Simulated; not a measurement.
**Cis-Ni(SCN)2(PH3)2 (C2H6N2NiP2S2): inputs that go wrong**

3 inputs were typed for cis-Ni(SCN)2(PH3)2 (C2H6N2NiP2S2). Each is run as it stands; the log then has to tell whether the result can be used.

Method: the settings change from run to run; program: unnamed code, Gaussian basis.

3 further runs of the same task are left out: 1 for a known fault of the program, 2 set aside as unsound or not needed.

**1. The molecule**

The geometry comes from an earlier relaxation with PBE-D4/def2-SVP; it is a stationary point, not always the lowest conformer.

15 atoms, charge 0, spin multiplicity 1.

Atoms are counted from 1 here; the program's logs count them from 0.

Bond lengths: Ni1–S2 2.270 Å, Ni1–S5 2.270 Å, Ni1–P8 2.147 Å, Ni1–P12 2.147 Å, S2–C3 1.688 Å, C3–N4 1.185 Å, S5–C6 1.688 Å, C6–N7 1.185 Å, P8–H9 1.439 Å, P8–H10 1.429 Å, P8–H11 1.428 Å, P12–H13 1.428 Å, P12–H14 1.439 Å, P12–H15 1.429 Å. Angles: S2–Ni1–S5 93.0°, S2–Ni1–P8 171.1°, S2–Ni1–P12 84.4°, S5–Ni1–P8 84.4°, S5–Ni1–P12 171.0°, P8–Ni1–P12 99.4°, Ni1–S2–C3 82.8°, S2–C3–N4 178.5°, Ni1–S5–C6 82.8°, S5–C6–N7 178.5°, Ni1–P8–H9 121.5°, Ni1–P8–H10 116.9°, Ni1–P8–H11 116.5°, H9–P8–H10 98.5°, H9–P8–H11 99.4°, H10–P8–H11 100.3°, Ni1–P12–H13 116.5°, Ni1–P12–H14 121.4° and more.

**2. Try 1**

in.yaml reads:

```yaml
crystal:
  periodic: [false, false, false]
  atoms:
    - {symbol: Ni, position_ang: [0.279431, 0.296172, 0.010595]}
    - {symbol: S, position_ang: [2.539307, 0.317612, -0.199957]}
    - {symbol: C, position_ang: [2.174050, 0.263802, -1.847154]}
    - {symbol: N, position_ang: [1.909204, 0.195497, -2.999758]}
    - {symbol: S, position_ang: [0.165529, 2.543702, 0.306580]}
    - {symbol: C, position_ang: [0.074650, 2.110117, 1.935482]}
    - {symbol: N, position_ang: [-0.018982, 1.795743, 3.073797]}
    - {symbol: P, position_ang: [-1.861718, 0.413422, -0.095666]}
    - {symbol: H, position_ang: [-2.674425, -0.769343, -0.197317]}
    - {symbol: H, position_ang: [-2.415044, 1.144130, -1.191390]}
    - {symbol: H, position_ang: [-2.519822, 1.054151, 0.997730]}
    - {symbol: P, position_ang: [0.512607, -1.837961, 0.042364]}
    - {symbol: H, position_ang: [1.231446, -2.417176, -1.047030]}
    - {symbol: H, position_ang: [-0.625914, -2.717100, 0.065409]}
    - {symbol: H, position_ang: [1.229670, -2.392788, 1.146295]}
basis:
  gaussian: {orbitals: def2-TZVP, fitting: {mean_field: cc-pVTZ-jkfit}, nuclear_model: gaussian}
magnetization: {spin_polarized: true, initial_magnetization: 2}
hamiltonian: {xc: {name: LC-wPBE}}
scf: {lower_state_search: full}
```

Command:

```bash
$ dft run in.yaml --threads 4 --pin off --events-out ev --progress --plain --max-ram 8704MiB
```

Standard output:

```text
Functional definition: LC-wPBE
  name "LC-wPBE"
  cite "Vydrov & Scuseria, J. Chem. Phys. 125, 234109 (2006) doi:10.1063/1.2409292"
  cite "Heyd & Scuseria, J. Chem. Phys. 120, 7274 (2004) doi:10.1063/1.1668634"
  cite "Ernzerhof & Perdew, J. Chem. Phys. 109, 3313 (1998) doi:10.1063/1.476928"
  cite "Perdew, Burke & Ernzerhof, Phys. Rev. Lett. 77, 3865 (1996) doi:10.1103/PhysRevLett.77.3865"
  parent pbe
  parameter omega = 0.4/bohr
  exchange = pbe_x_sr(omega) + exact_x_lr(omega)
  correlation = pbe_c
Error: <dir> the basis set cc-pVTZ-JKFIT has no functions for Ni
```

Wall time 0.15 s (4 threads of Intel Xeon Platinum 8259CL at 2.50GHz, shared host).

Diagnosis: The program refused the input. The fitting set named has no entry for an element of this molecule. Cure: leave the fitting key out, or name a set that covers all elements and suits the basis. The input also asks for charge 0 and multiplicity 3, not those of the species named; set them back first.

**3. Try 2**

in.yaml reads:

```yaml
crystal:
  periodic: [false, false, false]
  atoms:
    - {symbol: Ni, position_ang: [0.279431, 0.296172, 0.010595]}
    - {symbol: S, position_ang: [2.539307, 0.317612, -0.199957]}
    - {symbol: C, position_ang: [2.174050, 0.263802, -1.847154]}
    - {symbol: N, position_ang: [1.909204, 0.195497, -2.999758]}
    - {symbol: S, position_ang: [0.165529, 2.543702, 0.306580]}
    - {symbol: C, position_ang: [0.074650, 2.110117, 1.935482]}
    - {symbol: N, position_ang: [-0.018982, 1.795743, 3.073797]}
    - {symbol: P, position_ang: [-1.861718, 0.413422, -0.095666]}
    - {symbol: H, position_ang: [-2.674425, -0.769343, -0.197317]}
    - {symbol: H, position_ang: [-2.415044, 1.144130, -1.191390]}
    - {symbol: H, position_ang: [-2.519822, 1.054151, 0.997730]}
    - {symbol: P, position_ang: [0.512607, -1.837961, 0.042364]}
    - {symbol: H, position_ang: [1.231446, -2.417176, -1.047030]}
    - {symbol: H, position_ang: [-0.625914, -2.717100, 0.065409]}
    - {symbol: H, position_ang: [1.229670, -2.392788, 1.146295]}
basis:
  gaussian: {orbitals: ANO-RCC-VTZP, fitting: {mean_field: cc-pVTZ-jkfit}}
total_charge: 1
magnetization: {spin_polarized: false, initial_magnetization: 1}
hamiltonian: {xc: {name: B3LYP}, pseudopotentials: {relativity: scalar}}
scf: {omitted_lower_state_checks: [starts]}
```

Launched as before.

Standard output:

```text
Functional definition: B3LYP
  name "B3LYP"
  cite "Stephens, Devlin, Chabalowski & Frisch, J. Phys. Chem. 98, 11623 (1994) doi:10.1021/j100096a001"
  cite "Becke, Phys. Rev. A 38, 3098 (1988) doi:10.1103/PhysRevA.38.3098"
  cite "Lee, Yang & Parr, Phys. Rev. B 37, 785 (1988) doi:10.1103/PhysRevB.37.785"
  cite "Vosko, Wilk & Nusair, Can. J. Phys. 58, 1200 (1980) doi:10.1139/p80-159"
  parameter a0 = 0.2
  parameter ax = 0.72
  parameter ac = 0.81
  exchange = (1 - a0 - ax)*slater_x + ax*b88_x + a0*exact_x
  correlation = (1 - ac)*vwn_rpa_c + ac*lyp_c
these checks for a lower state are left out or cut short: starts
Error: <dir> the basis set cc-pVTZ-JKFIT has no functions for Ni
```

Run time: 0.2 s. Hardware: 4 threads of Intel Xeon Platinum 8259CL at 2.50GHz, shared host.

**Diagnosis.** The program refused the input. The fitting set named has no entry for an element of this molecule. Cure: leave the fitting key out, or name a set that covers all elements and suits the basis. The input also asks for charge 1 and multiplicity 2, not those of the species named; set them back first.

**4. Try 3**

in.yaml reads:

```yaml
crystal:
  periodic: [false, false, false]
  atoms:
    - {symbol: Ni, position_ang: [0.614748, 0.651577, 0.023309]}
    - {symbol: S, position_ang: [5.586475, 0.698746, -0.439906]}
    - {symbol: C, position_ang: [4.782910, 0.580364, -4.063740]}
    - {symbol: N, position_ang: [4.200248, 0.430094, -6.599467]}
    - {symbol: S, position_ang: [0.364164, 5.596144, 0.674477]}
    - {symbol: C, position_ang: [0.164231, 4.642257, 4.258061]}
    - {symbol: N, position_ang: [-0.041760, 3.950635, 6.762354]}
    - {symbol: P, position_ang: [-4.095780, 0.909528, -0.210464]}
    - {symbol: H, position_ang: [-5.883735, -1.692554, -0.434098]}
    - {symbol: H, position_ang: [-5.313096, 2.517086, -2.621058]}
    - {symbol: H, position_ang: [-5.543608, 2.319132, 2.195007]}
    - {symbol: P, position_ang: [1.127736, -4.043514, 0.093201]}
    - {symbol: H, position_ang: [2.709182, -5.317787, -2.303467]}
    - {symbol: H, position_ang: [-1.377012, -5.977619, 0.143899]}
    - {symbol: H, position_ang: [2.705275, -5.264134, 2.521849]}
basis:
  gaussian: {orbitals: pcseg-2}
hamiltonian: {xc: {name: LC-wPBE}}
```

Same command.

Standard output:

```text
Functional definition: LC-wPBE
  name "LC-wPBE"
  cite "Vydrov & Scuseria, J. Chem. Phys. 125, 234109 (2006) doi:10.1063/1.2409292"
  cite "Heyd & Scuseria, J. Chem. Phys. 120, 7274 (2004) doi:10.1063/1.1668634"
  cite "Ernzerhof & Perdew, J. Chem. Phys. 109, 3313 (1998) doi:10.1063/1.476928"
  cite "Perdew, Burke & Ernzerhof, Phys. Rev. Lett. 77, 3865 (1996) doi:10.1103/PhysRevLett.77.3865"
  parent pbe
  parameter omega = 0.4/bohr
  exchange = pbe_x_sr(omega) + exact_x_lr(omega)
  correlation = pbe_c
2409 factors; their error is unknown
600 factors; integrals over basis functions are off by at most 3.2e-4 eV
mean field evaluation 1: about -86117.5078 eV, gradient 2.2e2 eV
mean field evaluation 2: about -81493.2323 eV, gradient 7.9e2 eV
mean field evaluation 4: about -85488.6756 eV, gradient 3.3e2 eV
mean field evaluation 8: about -86328.7994 eV, gradient 3.3e1 eV
mean field evaluation 16: about -86346.3647 eV, gradient 5.8e-1 eV
mean field evaluation 32: about -86346.0688 eV, gradient 1.6e1 eV
Error: SIGTERM received: run cancelled behind 41 evaluations of the mean field
```

It took 92 s on 4 threads of Intel Xeon Platinum 8259CL at 2.50GHz, shared host.

**Diagnosis.** The run hit its time limit. The geometry is stretched to more than twice its size. The shortest distance is 2.61 Å (C3–N4), against 1.18 Å in the relaxed molecule. Cure: use the relaxed coordinates.

**5. Summary**

```tsv
try	level	ended	cause	time
1	LC-wPBE/def2-TZVP	refused	the fitting set named has no entry for an element of this molecule	0.15 s
2	B3LYP/ANO-RCC-VTZP	refused	the fitting set named has no entry for an element of this molecule	0.2 s
3	LC-wPBE/pcseg-2	timeout	the geometry is stretched to more than twice its size	92 s
```

2 refused, 1 timeout. A refusal costs next to no computing time.
